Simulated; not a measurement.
# GePt3: element swaps in one structure, part 3 of 3

Aim: put other elements on the sites of GePt3 (Ge → Ga), relax each crystal within the symmetry of the start, and see how size, gap and stability follow.

DFT r2SCAN, scalar-relativistic, plane waves, PAW. The steps go on from the part before.

### Step 5. Relaxing cell and atoms (GaPt3)

Contents of input.yaml:

```yaml
crystal:
  lattice:
    - [3.9057002474, -3.9007489177, -0.0040640513]
    - [3.9057002474, 3.9007489177, -0.0040640513]
    - [-3.9007772004, 0.0, 3.9347348415]
  atoms:
    - { symbol: Ga, position: [0.2508494513, 0.2508494513, 0.5003905367] }
    - { symbol: Ga, position: [0.7491505487, 0.7491505487, 0.4996094633] }
    - { symbol: Pt, position: [0.2504680575, 0.7495319425, 0.5] }
    - { symbol: Pt, position: [0.7495319425, 0.2504680575, 0.5] }
    - { symbol: Pt, position: [0.7118575265, 0.7118575265, 0.0014527172] }
    - { symbol: Pt, position: [0.2881424735, 0.2881424735, 0.9985472828] }
    - { symbol: Pt, position: [0.789015533, 0.210984467, 0.0] }
    - { symbol: Pt, position: [0.210984467, 0.789015533, 0.0] }
basis:
  ecutwfc: 500
kpoints:
  mp_grid: { grid: [8, 8, 10] }
hamiltonian:
  xc: r2scan
scf:
  occupations: { method: gaussian, width: 0.1 }
output:
  forces: true
  stress: true
  eigenvalues: true
relax:
  adjacent_minimum: "off"
  f_tol: 0.01
  max_steps: 60
  cell: { stress_tol: 0.1 }
```

Started as:

```
$ dft run input.yaml --threads 2 --pin off --max-ram 5120MiB --backend cpu --events-out ev --progress --plain --runs-dir out
```

Standard output:

```text
Warning: RAYON_NUM_THREADS=2 ignored (pool sized by the plan → 2); use --threads N
Engine: dft, x86_64-unknown-linux-gnu
Pseudopotentials: kind: paw
Pseudopotential: Ga, paw, valence charge 13, recommended cutoff 500 eV (meta_gga), Ga.paw
Pseudopotential: Pt, paw, valence charge 18, recommended cutoff 500 eV (meta_gga), Pt.paw
Functional definition: r2SCAN
  parameter k0 = 0.174
  parameter k1 = 0.065
  parameter a1 = 4.9479
  exchange = r2scan_x(k0 = k0, k1 = k1, a1 = a1)
  correlation = r2scan_c
Crystal: 8 atoms, lattice volume = 119.769 Å³
Basis set: ecut = 500 eV, 3047 PW (Γ), exchange–correlation on 180×180×180 points (64 copies of the dense FFT grid, shifted against one another)
Bands: 81, of which v1, the nominal top of the filled ones, is band 67 counted from 1 (66 counted from 0)
Symmetry: 4 space group operations
Space group: C2/m (ITA 12), of the structure as read, at distance tolerance 4.9e-5 Å
k-points: 186 of 640
Non-local potential: Ga, projectors of the file, l = 0: 2, l = 1: 2, l = 2: 3, l = 3: 1
Non-local potential: Pt, projectors of the file, l = 0: 3, l = 1: 2, l = 2: 2, l = 3: 1
PAW form: soft (Blöchl's): semilocal exchange-correlation on the pseudo side does not see the compensation charge
PAW frozen core: Ga, regenerated for the run's functional (the file was generated under x = pbe(κ = 0.804, μ = 0.2195149727645171), c = pbe(β = 0.06672455060314922))
PAW frozen core: Pt, regenerated for the run's functional (the file was generated under x = pbe(κ = 0.804, μ = 0.2195149727645171), c = pbe(β = 0.06672455060314922))
PAW one-centre angular grid: Ga, 590 points (default); XC on 160 Gauss nodes
PAW one-centre angular grid: Pt, 590 points (default); XC on 160 Gauss nodes
Initial density: superposition of atomic densities (neutral atoms: chi_scale 0, normalization atom), corrected by the library's trained network
Initial wavefunctions: pseudopotential atomic-orbital guess
Functional: x = r2scan, c = r2scan; τ floored in thin density (d = 2e-4 eV/Å³)
SCF iter   1: F=—  HF=-82805.034965 eV  |F-HF|=—  |Δ(HF+E_count)|=         —  Δρ=1.25e-2  dr2=1.30e-1  dr2_τ=8.03e-2  ethr=1.77e-3  ⟨swp⟩=5.5  Hψ=52102  notcnv=0  defer=478
preconditioner: auto → Kerker (q_TF=auto, 2.780 Å⁻¹)  [metal: Δε(μ)=0.007 eV  Ē_g=12.076 eV  σ=0.100 eV  W_gap=0.04  n_scr=50 (ndim 8)  ℏωp=31.5 eV  f_vac=0.000  D(μ)=3.85/eV (n_scr^D=26)]
SCF iter   2: F=—  HF=-82805.081869 eV  |F-HF|=—  |Δ(HF+E_count)|=   4.69e-2  Δρ=5.58e-3  dr2=2.25e-2  dr2_τ=3.16e-3  ethr=9.72e-5  ⟨swp⟩=2.0  Hψ=26752  notcnv=0  defer=1284
SCF iter   3: F=—  HF=-82805.085351 eV  |F-HF|=—  |Δ(HF+E_count)|=   3.48e-3  Δρ=2.34e-3  dr2=2.92e-3  dr2_τ=2.00e-4  ethr=1.68e-5  ⟨swp⟩=2.0  Hψ=19272  notcnv=0  defer=1284
SCF iter   4: F=—  HF=-82805.086238 eV  |F-HF|=—  |Δ(HF+E_count)|=   8.86e-4  Δρ=7.62e-4  dr2=4.39e-4  dr2_τ=2.72e-5  ethr=2.18e-6  ⟨swp⟩=2.8  Hψ=22487  notcnv=0  defer=1284
SCF iter   5: F=—  HF=-82805.086523 eV  |F-HF|=—  |Δ(HF+E_count)|=   2.86e-4  Δρ=2.57e-4  dr2=6.26e-5  dr2_τ=3.48e-6  ethr=3.28e-7  ⟨swp⟩=2.0  Hψ=21662  notcnv=0  defer=1284
SCF iter   6: F=—  HF=-82805.086882 eV  |F-HF|=—  |Δ(HF+E_count)|=   3.59e-4  Δρ=9.72e-5  dr2=1.47e-5  dr2_τ=2.40e-6  ethr=4.68e-8  ⟨swp⟩=2.0  Hψ=21975  notcnv=0  defer=1284
SCF iter   7: F=—  HF=-82805.086887 eV  |F-HF|=—  |Δ(HF+E_count)|=   4.67e-6  Δρ=3.62e-5  dr2=1.34e-6  dr2_τ=2.64e-7  ethr=1.10e-8  ⟨swp⟩=2.0  Hψ=20175  notcnv=0  defer=1284
SCF iter   8: F=—  HF=-82805.086887 eV  |F-HF|=—  |Δ(HF+E_count)|=   7.07e-7  Δρ=1.26e-5  dr2=2.10e-7  dr2_τ=1.05e-8  ethr=1.00e-9  ⟨swp⟩=2.0  Hψ=21763  notcnv=0  defer=1284
SCF iter   9: F=-82805.086887 eV  HF=-82805.086887 eV  |F-HF|=5.05e-9  |Δ(HF+E_count)|=   1.28e-7  Δρ=3.38e-6  dr2=1.71e-8  dr2_τ=1.15e-9  ethr=7.46e-11  ⟨swp⟩=8.7  Hψ=65191  notcnv=0
SCF 1 converged in 9 iterations: F = -82805.086887 eV  dr2 = 1.71e-8
relax step   1: F+E_penalty+E_count = -82805.08688750 eV  Δ(F+E_penalty+E_count) = +0.000e0 eV  max|allowed force component| = 5.775e-2 eV/Å  Δτ_max = 0.0000 Å  P = -0.107 GPa  Ω = 119.769 Å³  (9 SCF iters, dr2 threshold 1.00e-7 eV, accepted)
Crystal: 8 atoms, lattice volume = 119.773 Å³
Initial density: handed on by an earlier stage of this run
Initial wavefunctions: those handed on with the density
iter 1 solved again at ethr=9.13e-7 eV; its pass at ethr=3.10e-3 eV (dr2=1.22e-3 eV) is discarded
SCF iter   1: F=—  HF=-82805.017432 eV  |F-HF|=—  |Δ(HF+E_count)|=         —  Δρ=1.79e-3  dr2=1.20e-3  dr2_τ=1.81e-1  ethr=9.13e-7  ⟨swp⟩=2.0  Hψ=74028  notcnv=0
preconditioner: auto → Kerker (q_TF=auto, 2.780 Å⁻¹)  [metal: Δε(μ)=0.006 eV  Ē_g=12.029 eV  σ=0.100 eV  W_gap=0.03  n_scr=50 (ndim 8)  ℏωp=31.5 eV  f_vac=0.000  D(μ)=3.88/eV (n_scr^D=26)]
SCF iter   2: F=—  HF=-82805.091879 eV  |F-HF|=—  |Δ(HF+E_count)|=   7.44e-2  Δρ=1.25e-3  dr2=9.17e-4  dr2_τ=6.89e-5  ethr=8.92e-7  ⟨swp⟩=2.1  Hψ=27651  notcnv=0
SCF iter   3: F=—  HF=-82805.091986 eV  |F-HF|=—  |Δ(HF+E_count)|=   1.07e-4  Δρ=6.67e-4  dr2=2.82e-4  dr2_τ=3.14e-5  ethr=6.84e-7  ⟨swp⟩=1.2  Hψ=15120  notcnv=0
SCF iter   4: F=—  HF=-82805.092327 eV  |F-HF|=—  |Δ(HF+E_count)|=   3.41e-4  Δρ=1.07e-4  dr2=1.58e-5  dr2_τ=4.68e-6  ethr=2.11e-7  ⟨swp⟩=2.0  Hψ=25210  notcnv=0
SCF iter   5: F=—  HF=-82805.092327 eV  |F-HF|=—  |Δ(HF+E_count)|=   1.82e-7  Δρ=5.10e-5  dr2=2.01e-6  dr2_τ=2.08e-7  ethr=1.18e-8  ⟨swp⟩=2.3  Hψ=22672  notcnv=0
SCF iter   6: F=-82805.092329 eV  HF=-82805.092329 eV  |F-HF|=3.04e-8  |Δ(HF+E_count)|=   1.62e-6  Δρ=1.75e-5  dr2=2.90e-7  dr2_τ=2.43e-8  ethr=5.63e-10  ⟨swp⟩=5.1  Hψ=63073  notcnv=0
SCF 2 converged in 6 iterations: F = -82805.092329 eV  dr2 = 2.90e-7
relax step   2: F+E_penalty+E_count = -82805.09232880 eV  Δ(F+E_penalty+E_count) = -5.441e-3 eV  max|allowed force component| = 4.909e-2 eV/Å  Δτ_max = 0.0149 Å  P = -0.117 GPa  Ω = 119.773 Å³  energy of the carried Pulay correction = -2.005e-6 eV  (6 SCF iters, dr2 threshold 7.54e-7 eV, accepted)
Crystal: 8 atoms, lattice volume = 119.705 Å³
iter 1 solved again at ethr=1.70e-6 eV; its pass at ethr=3.10e-3 eV (dr2=2.27e-3 eV) is discarded
SCF iter   1: F=—  HF=-82804.982266 eV  |F-HF|=—  |Δ(HF+E_count)|=         —  Δρ=2.22e-3  dr2=2.22e-3  dr2_τ=2.99e-1  ethr=1.70e-6  ⟨swp⟩=2.2  Hψ=61828  notcnv=0
preconditioner: auto → Kerker (q_TF=auto, 2.780 Å⁻¹)  [metal: Δε(μ)=0.003 eV  Ē_g=12.041 eV  σ=0.100 eV  W_gap=0.01  n_scr=50 (ndim 8)  ℏωp=31.5 eV  f_vac=0.000  D(μ)=4.03/eV (n_scr^D=26)]
SCF iter   2: F=—  HF=-82805.093768 eV  |F-HF|=—  |Δ(HF+E_count)|=   1.12e-1  Δρ=1.55e-3  dr2=1.38e-3  dr2_τ=1.23e-4  ethr=1.66e-6  ⟨swp⟩=2.0  Hψ=27633  notcnv=0
SCF iter   3: F=—  HF=-82805.093939 eV  |F-HF|=—  |Δ(HF+E_count)|=   1.71e-4  Δρ=8.75e-4  dr2=4.63e-4  dr2_τ=5.19e-5  ethr=1.03e-6  ⟨swp⟩=1.0  Hψ=15071  notcnv=0
SCF iter   4: F=—  HF=-82805.094065 eV  |F-HF|=—  |Δ(HF+E_count)|=   1.26e-4  Δρ=1.27e-4  dr2=2.25e-5  dr2_τ=7.96e-6  ethr=3.45e-7  ⟨swp⟩=2.0  Hψ=25332  notcnv=0
SCF iter   5: F=—  HF=-82805.094327 eV  |F-HF|=—  |Δ(HF+E_count)|=   2.62e-4  Δρ=5.47e-5  dr2=3.26e-6  dr2_τ=2.49e-7  ethr=1.68e-8  ⟨swp⟩=2.5  Hψ=22781  notcnv=0
SCF iter   6: F=—  HF=-82805.094329 eV  |F-HF|=—  |Δ(HF+E_count)|=   1.65e-6  Δρ=2.32e-5  dr2=4.98e-7  dr2_τ=5.94e-8  ethr=2.43e-9  ⟨swp⟩=2.0  Hψ=23048  notcnv=0
SCF iter   7: F=-82805.094329 eV  HF=-82805.094329 eV  |F-HF|=4.24e-8  |Δ(HF+E_count)|=   1.30e-7  Δρ=1.03e-5  dr2=1.43e-7  dr2_τ=8.28e-9  ethr=1.12e-10  ⟨swp⟩=5.0  Hψ=59350  notcnv=0
SCF 3 converged in 7 iterations: F = -82805.094329 eV  dr2 = 1.43e-7
relax step   3: F+E_penalty+E_count = -82805.09432850 eV  Δ(F+E_penalty+E_count) = -2.000e-3 eV  max|allowed force component| = 9.888e-3 eV/Å  Δτ_max = 0.0203 Å  P = +0.139 GPa  Ω = 119.705 Å³  energy of the carried Pulay correction = +3.154e-5 eV  (7 SCF iters, dr2 threshold 1.51e-7 eV, accepted)
[... 11 lines left out ...]
relax step   4: F+E_penalty+E_count = -82805.09405771 eV  Δ(F+E_penalty+E_count) = +2.708e-4 eV  max|allowed force component| = 1.030e-2 eV/Å  Δτ_max = 0.0036 Å  P = -0.331 GPa  Ω = 119.958 Å³  energy of the carried Pulay correction = -9.347e-5 eV  (6 SCF iters, dr2 threshold 6.63e-8 eV, rejected (line search))
[... 13 lines left out ...]
relax step   5: F+E_penalty+E_count = -82805.09435318 eV  Δ(F+E_penalty+E_count) = -2.468e-5 eV  max|allowed force component| = 1.283e-3 eV/Å  Δτ_max = 0.0018 Å  P = +0.001 GPa  Ω = 119.782 Å³  energy of the carried Pulay correction = -6.504e-6 eV  (8 SCF iters, accepted)
Initial wavefunctions: pseudopotential atomic-orbital guess (no wavefunctions were taken with the density)
iter 1 solved again at ethr=4.11e-8 eV; its pass at ethr=3.10e-3 eV (dr2=5.50e-5 eV) is discarded
SCF iter   1: F=—  HF=-82805.094067 eV  |F-HF|=—  |Δ(HF+E_count)|=         —  Δρ=8.97e-5  dr2=2.42e-7  dr2_τ=9.71e-7  ethr=4.11e-8  ⟨swp⟩=3.9  Hψ=94016  notcnv=0
preconditioner: auto → Kerker (q_TF=auto, 2.780 Å⁻¹)  [metal: Δε(μ)=0.005 eV  Ē_g=12.032 eV  σ=0.100 eV  W_gap=0.03  n_scr=50 (ndim 8)  ℏωp=31.5 eV  f_vac=0.000  D(μ)=4.04/eV (n_scr^D=26)]
SCF iter   2: F=—  HF=-82805.094379 eV  |F-HF|=—  |Δ(HF+E_count)|=   3.12e-4  Δρ=4.54e-5  dr2=6.01e-8  dr2_τ=6.33e-7  ethr=1.80e-10  ⟨swp⟩=2.0  Hψ=27505  notcnv=0
SCF iter   3: F=—  HF=-82805.094394 eV  |F-HF|=—  |Δ(HF+E_count)|=   1.51e-5  Δρ=1.53e-6  dr2=8.24e-10  dr2_τ=6.47e-10  ethr=4.48e-11  ⟨swp⟩=2.0  Hψ=22876  notcnv=0
SCF iter   4: F=-82805.094394 eV  HF=-82805.094394 eV  |F-HF|=4.07e-10  |Δ(HF+E_count)|=   7.57e-9  Δρ=6.73e-7  dr2=1.81e-10  dr2_τ=6.03e-11  ethr=1.00e-12  ⟨swp⟩=5.4  Hψ=60171  notcnv=0
SCF 6 converged in 4 iterations: F = -82805.094394 eV  dr2 = 1.81e-10
relax step   6: F+E_penalty+E_count = -82805.09439431 eV  Δ(F+E_penalty+E_count) = -4.113e-5 eV  max|allowed force component| = 1.282e-3 eV/Å  Δτ_max = 0.0000 Å  P = +0.001 GPa  Ω = 119.782 Å³  stress off target by 1.07e-2 GPa  SCF on the basis re-selected at this cell (its energy is not comparable with the rows above)  (4 SCF iters)
basis re-selected at this cell: Δ(F+E_penalty+E_count) = -4.113e-5 eV, ΔP = +0.001 GPa vs the last step (what re-selecting the basis moved, of the pressure what is left beyond the Pulay correction that the steps carried, after the strain that the cell walked since its last selection, with what the two solves' SCF thresholds leave and, on support functions, any second-order correction that the steps lacked; it is no measure of the basis error at this ecutwfc). This SCF's stress stands 1.07e-2 GPa from its target on what of the cell is left free (relax.cell.stress_tol is 1.00e-1 GPa) and its largest allowed force component is 1.28e-3 eV/Å (relax.f_tol is 1.00e-2 eV/Å): within both
SCF converged after 4 iterations
Free energy (F): -82805.094394 eV
Harris-Foulkes:  -82805.094394 eV  (|F-HF|=4.07e-10)
Internal energy: -82805.074195 eV  (E = F + TS)
E sigma→0 (E₀):  -82805.084294 eV
Entropy (-TS):   -0.020200 eV (-2.525 meV/atom)
Fermi energy:    20.528899 eV
--- Per-component energies (eV) ---
  E_band       = -954.781793
  E_kinetic    = 4064.647137
  E_local      = -12230.152409  (includes V_loc(G=0)·N_el)
  E_nonlocal   = 2068.370262
  E_hartree    = 4900.444712
  E_xc         = -1628.681037
  E_vxc        = -2150.339119  (∫ρ·V_xc dr)
  E_paw        = -60892.224221  (= ΣΔE_a)
  E_vpaw       = -2644.903541  (= ΣTr[D̂ρ^β])
  E_aug_tail   = 0.000834  (compensation charges beyond the density's cutoff)
  E_vtau       = 136.705967  (kinetic-family band-sum trace: ∫τ·v_τ [+ j·A + Jᵃ·Aᵃ] dr)
  E_ewald      = -19084.784367
  E_core_change = -2.695106  (= ΣΔE_core)
  E_smearing   = -0.020200  (= −TS)
  E_closure    = -0.000000  (closes the sum)
  Σ components = -82805.094394   (vs F -82805.094394, Δ=0.00e0)
--- Forces (eV/Å), atoms counted from 1 ---
  atom   1  Ga    -0.00128239    -0.00000000     0.00009044
  atom   2  Ga     0.00128239     0.00000000    -0.00009044
  atom   3  Pt     0.00000000     0.00036857    -0.00000000
  atom   4  Pt    -0.00000000    -0.00036857     0.00000000
  atom   5  Pt    -0.00027994     0.00000000    -0.00099975
  atom   6  Pt     0.00027994    -0.00000000     0.00099975
  atom   7  Pt     0.00000000     0.00008017    -0.00000000
  atom   8  Pt    -0.00000000    -0.00008017     0.00000000
  max |Σ_I F_I| component: 2.17e-19 eV/Å
--- Stress (GPa, compression-positive) ---
       -0.001374      -0.000000      -0.006283
       -0.000000      -0.001729       0.000000
       -0.006283       0.000000       0.007375
  P = ⅓ Tr σ = 0.0014 GPa (0.014 kbar)
--- Band table (eV; the first three rows and the last of 186) ---
  k-point 0: bands = ["-79.8575", "-79.8408", "-79.8407", "-79.8299", "-79.7998", "-79.7955", "-33.7198", "-33.6596", "-33.6182", "-33.6182", "-33.6178", "-33.6173", "-33.5982", "-33.4982", "-33.4162", "-33.4160", "-33.3395", "-33.3383", "-33.3366", "-33.3365", "-33.3252", "-33.3178", "-33.3048", "-33.3048", "5.1985", "5.2072", "5.2103", "5.2103", "5.2153", "5.2243", "5.2337", "5.2337", "5.2826", "5.2932", "9.2073", "11.8072", "13.3951", "14.2419", "14.2868", "14.2871", "14.8596", "14.8601", "14.8958", "15.0550", "15.3908", "16.4294", "16.4323", "16.8864", "17.9246", "17.9591", "17.9961", "17.9965", "18.0850", "18.0874", "18.1197", "18.1340", "18.4194", "18.4219", "18.4635", "18.8102", "19.2767", "19.4737", "19.7496", "19.7502", "20.0923", "20.2481", "20.8099", "21.1508", "21.1528", "22.0431", "22.0442", "22.0496", "22.8683", "25.1343", "25.1968", "25.3778", "25.3793", "27.8621", "28.4866", "30.7457", "30.7490"]
  k-point 1: bands = ["-79.8571", "-79.8408", "-79.8407", "-79.8299", "-79.7998", "-79.7959", "-33.7116", "-33.6528", "-33.6209", "-33.6206", "-33.6052", "-33.6049", "-33.5983", "-33.4984", "-33.4175", "-33.4173", "-33.3441", "-33.3424", "-33.3423", "-33.3395", "-33.3270", "-33.3261", "-33.3077", "-33.3077", "5.1997", "5.2102", "5.2145", "5.2146", "5.2195", "5.2245", "5.2357", "5.2358", "5.2804", "5.2937", "9.3318", "11.8542", "13.4658", "14.2844", "14.2846", "14.3168", "14.8456", "14.9103", "14.9107", "15.1738", "15.4067", "16.4101", "16.4126", "16.9570", "17.3657", "17.6132", "17.6134", "17.8914", "17.9311", "17.9319", "17.9589", "18.0509", "18.4787", "18.5515", "18.5532", "19.1701", "19.2742", "19.3400", "20.0130", "20.0850", "20.0857", "20.1963", "20.3403", "20.8499", "20.8516", "21.7712", "22.4714", "22.4775", "23.1462", "25.4027", "25.5412", "25.5426", "25.6892", "28.1647", "28.4632", "30.6798", "30.6836"]
  k-point 2: bands = ["-79.8561", "-79.8408", "-79.8407", "-79.8299", "-79.7998", "-79.7970", "-33.6881", "-33.6331", "-33.6141", "-33.6139", "-33.5984", "-33.5840", "-33.5837", "-33.4989", "-33.4217", "-33.4214", "-33.3644", "-33.3582", "-33.3581", "-33.3499", "-33.3395", "-33.3286", "-33.3160", "-33.3159", "5.2029", "5.2180", "5.2250", "5.2258", "5.2258", "5.2307", "5.2411", "5.2411", "5.2746", "5.2947", "9.6993", "11.9956", "13.6271", "14.2787", "14.2788", "14.5377", "14.6953", "15.0269", "15.0269", "15.4569", "15.5087", "16.3354", "16.3370", "16.5007", "17.1384", "17.2537", "17.2546", "17.5307", "17.5309", "17.5451", "17.6834", "17.8879", "18.4495", "18.5585", "18.5595", "18.9609", "19.1596", "19.4715", "19.5260", "19.8333", "20.0374", "20.0393", "20.0412", "21.0972", "21.0973", "21.3437", "23.2191", "23.2251", "23.9149", "25.5240", "26.0825", "26.0838", "26.9750", "28.4000", "29.0532", "30.3543", "30.3593"]
  k-point 185: bands = ["-79.8437", "-79.8415", "-79.8414", "-79.8409", "-79.7999", "-79.7970", "-33.6220", "-33.6047", "-33.5990", "-33.5588", "-33.5223", "-33.5223", "-33.5062", "-33.4861", "-33.4695", "-33.4669", "-33.4296", "-33.4294", "-33.4171", "-33.4084", "-33.3606", "-33.3365", "-33.3354", "-33.3219", "5.2198", "5.2411", "5.2414", "5.2508", "5.2543", "5.2555", "5.2563", "5.2580", "5.2632", "5.2984", "11.6809", "12.5540", "12.8150", "13.8708", "13.9839", "14.4632", "14.9182", "15.1337", "15.2314", "15.3850", "15.8679", "16.1320", "16.1346", "16.1530", "16.4850", "16.5041", "17.1618", "17.3318", "17.3453", "17.3962", "17.4053", "17.5982", "17.7896", "17.8396", "18.1123", "18.3425", "18.3711", "18.6902", "18.9647", "19.5405", "19.6353", "19.7834", "19.7941", "21.0270", "21.9361", "22.0617", "24.2911", "25.8541", "26.8019", "26.9334", "27.0708", "28.0493", "28.6253", "28.8322", "29.1058", "29.9098", "30.1861"]
--- Relaxed structure (5 steps of the walk, 4 accepted, 1 SCFs on fresh bases) ---
  F+E_penalty+E_count = -82805.09439431 eV   max|allowed force component| = 1.282e-3 eV/Å   (the final SCF, on the basis selected at the relaxed cell)
  cell:  # Å, volume = 119.7821 Å³
    - [3.886943583043073, -3.8857397578294828, -0.0041468466852960595]
    - [3.886943583043073, 3.8857397578294828, -0.004146846685296056]
    - [-3.8820914390983616, 5.711791770731959e-18, 3.96947646664815]
  atoms:
    - { symbol: Ga, position: [0.2501812331237114, 0.2501812331237114, 0.5001081790985706] }
    - { symbol: Ga, position: [0.7498187668762886, 0.7498187668762886, 0.4998918209014293] }
    - { symbol: Pt, position: [0.25010908692362377, 0.7498909130763761, 0.4999999999999999] }
    - { symbol: Pt, position: [0.7498909130763761, 0.25010908692362377, 0.4999999999999999] }
    - { symbol: Pt, position: [0.7066211864863341, 0.7066211864863341, 0.00025285308376779233] }
    - { symbol: Pt, position: [0.2933788135136658, 0.2933788135136658, 0.9997471469162321] }
    - { symbol: Pt, position: [0.7935606091421089, 0.20643939085789126, 1.734723475976807e-18] }
    - { symbol: Pt, position: [0.20643939085789126, 0.7935606091421089, -1.0842021724855044e-18] }
```

Run time: 3.6 min. Hardware: 2 threads of AMD EPYC 9R45 (Zen 5), shared host; peak memory 1.9 GiB.

Step by step:

| step | E - E(step 1) (eV/cell) | largest force component (eV/Å) | pressure (GPa) | volume (Å³) |
| --- | --- | --- | --- | --- |
| 1 | 0.0000 | 0.0578 | -0.11 | 119.77 |
| 2 | -0.0054 | 0.0491 | -0.12 | 119.77 |
| 3 | -0.0074 | 0.0099 | 0.14 | 119.71 |
| 4 | -0.0072 | 0.0103 | -0.33 | 119.96 |
| 5 | -0.0075 | 0.0013 | 0.00 | 119.78 |
| 6 | -0.0075 | 0.0013 | 0.00 | 119.78 |

Step 1 is the start. Step 6 repeats the geometry before it on a plane-wave basis chosen anew for that cell, so its energy need not be comparable with the rows above. Step 4 was tried and not accepted.

Lengths and angles in the start's conventional setting:

|  | before | after | change |
| --- | --- | --- | --- |
| a (Å) | 7.811 | 7.774 | -0.5 % |
| b (Å) | 7.801 | 7.771 | -0.4 % |
| c (Å) | 5.541 | 5.552 | +0.2 % |
| β (°) | 134.81 | 134.42 | -0.3 % |
| volume (Å³/atom) | 14.97 | 14.97 | 0.0 % |
| shortest distance (Å) | 2.563 | 2.550 | -0.5 % |
| space group (0.01 Å) | C2/m | I4/mcm | changed |

Forces and stress were held to the start's 4 operations: a distortion of lower symmetry was not tested.

### Step 6. Comparison

Lengths are those of the vectors of the cell that was run:

```tsv
swap	formula	volume (Å³/atom)	a (Å)	b (Å)	c (Å)	gap (eV)	space group	ΔH_f (eV/atom)
none	GePt3	15.37	5.593	5.593	5.478	metal	C2/m (12)	-0.316
Ge → Ga	GaPt3	14.97	5.496	5.496	5.552	metal	I4/mcm (140)	-0.476
```

Lengths are those of the computed cell. Formation energies count from the elements' standard states in the same functional (gases as molecules), at zero temperature and without zero-point motion.

### Step 7. Summary of results

This closing draws on all 3 parts.

| quantity | value |
| --- | --- |
| Ge → Ga (GaPt3) | 14.97 Å³/atom, gap none (metal), ΔH_f -0.48 eV/atom |

What this shows: The volume per atom moves by -2.6 % with Ge → Ga. Both are metals at this level. GaPt3 has the lowest formation energy in this structure (-0.48 eV/atom). A negative value alone does not show stability: other structures and competing compounds were not computed. Spin-orbit coupling is left out for Pt.
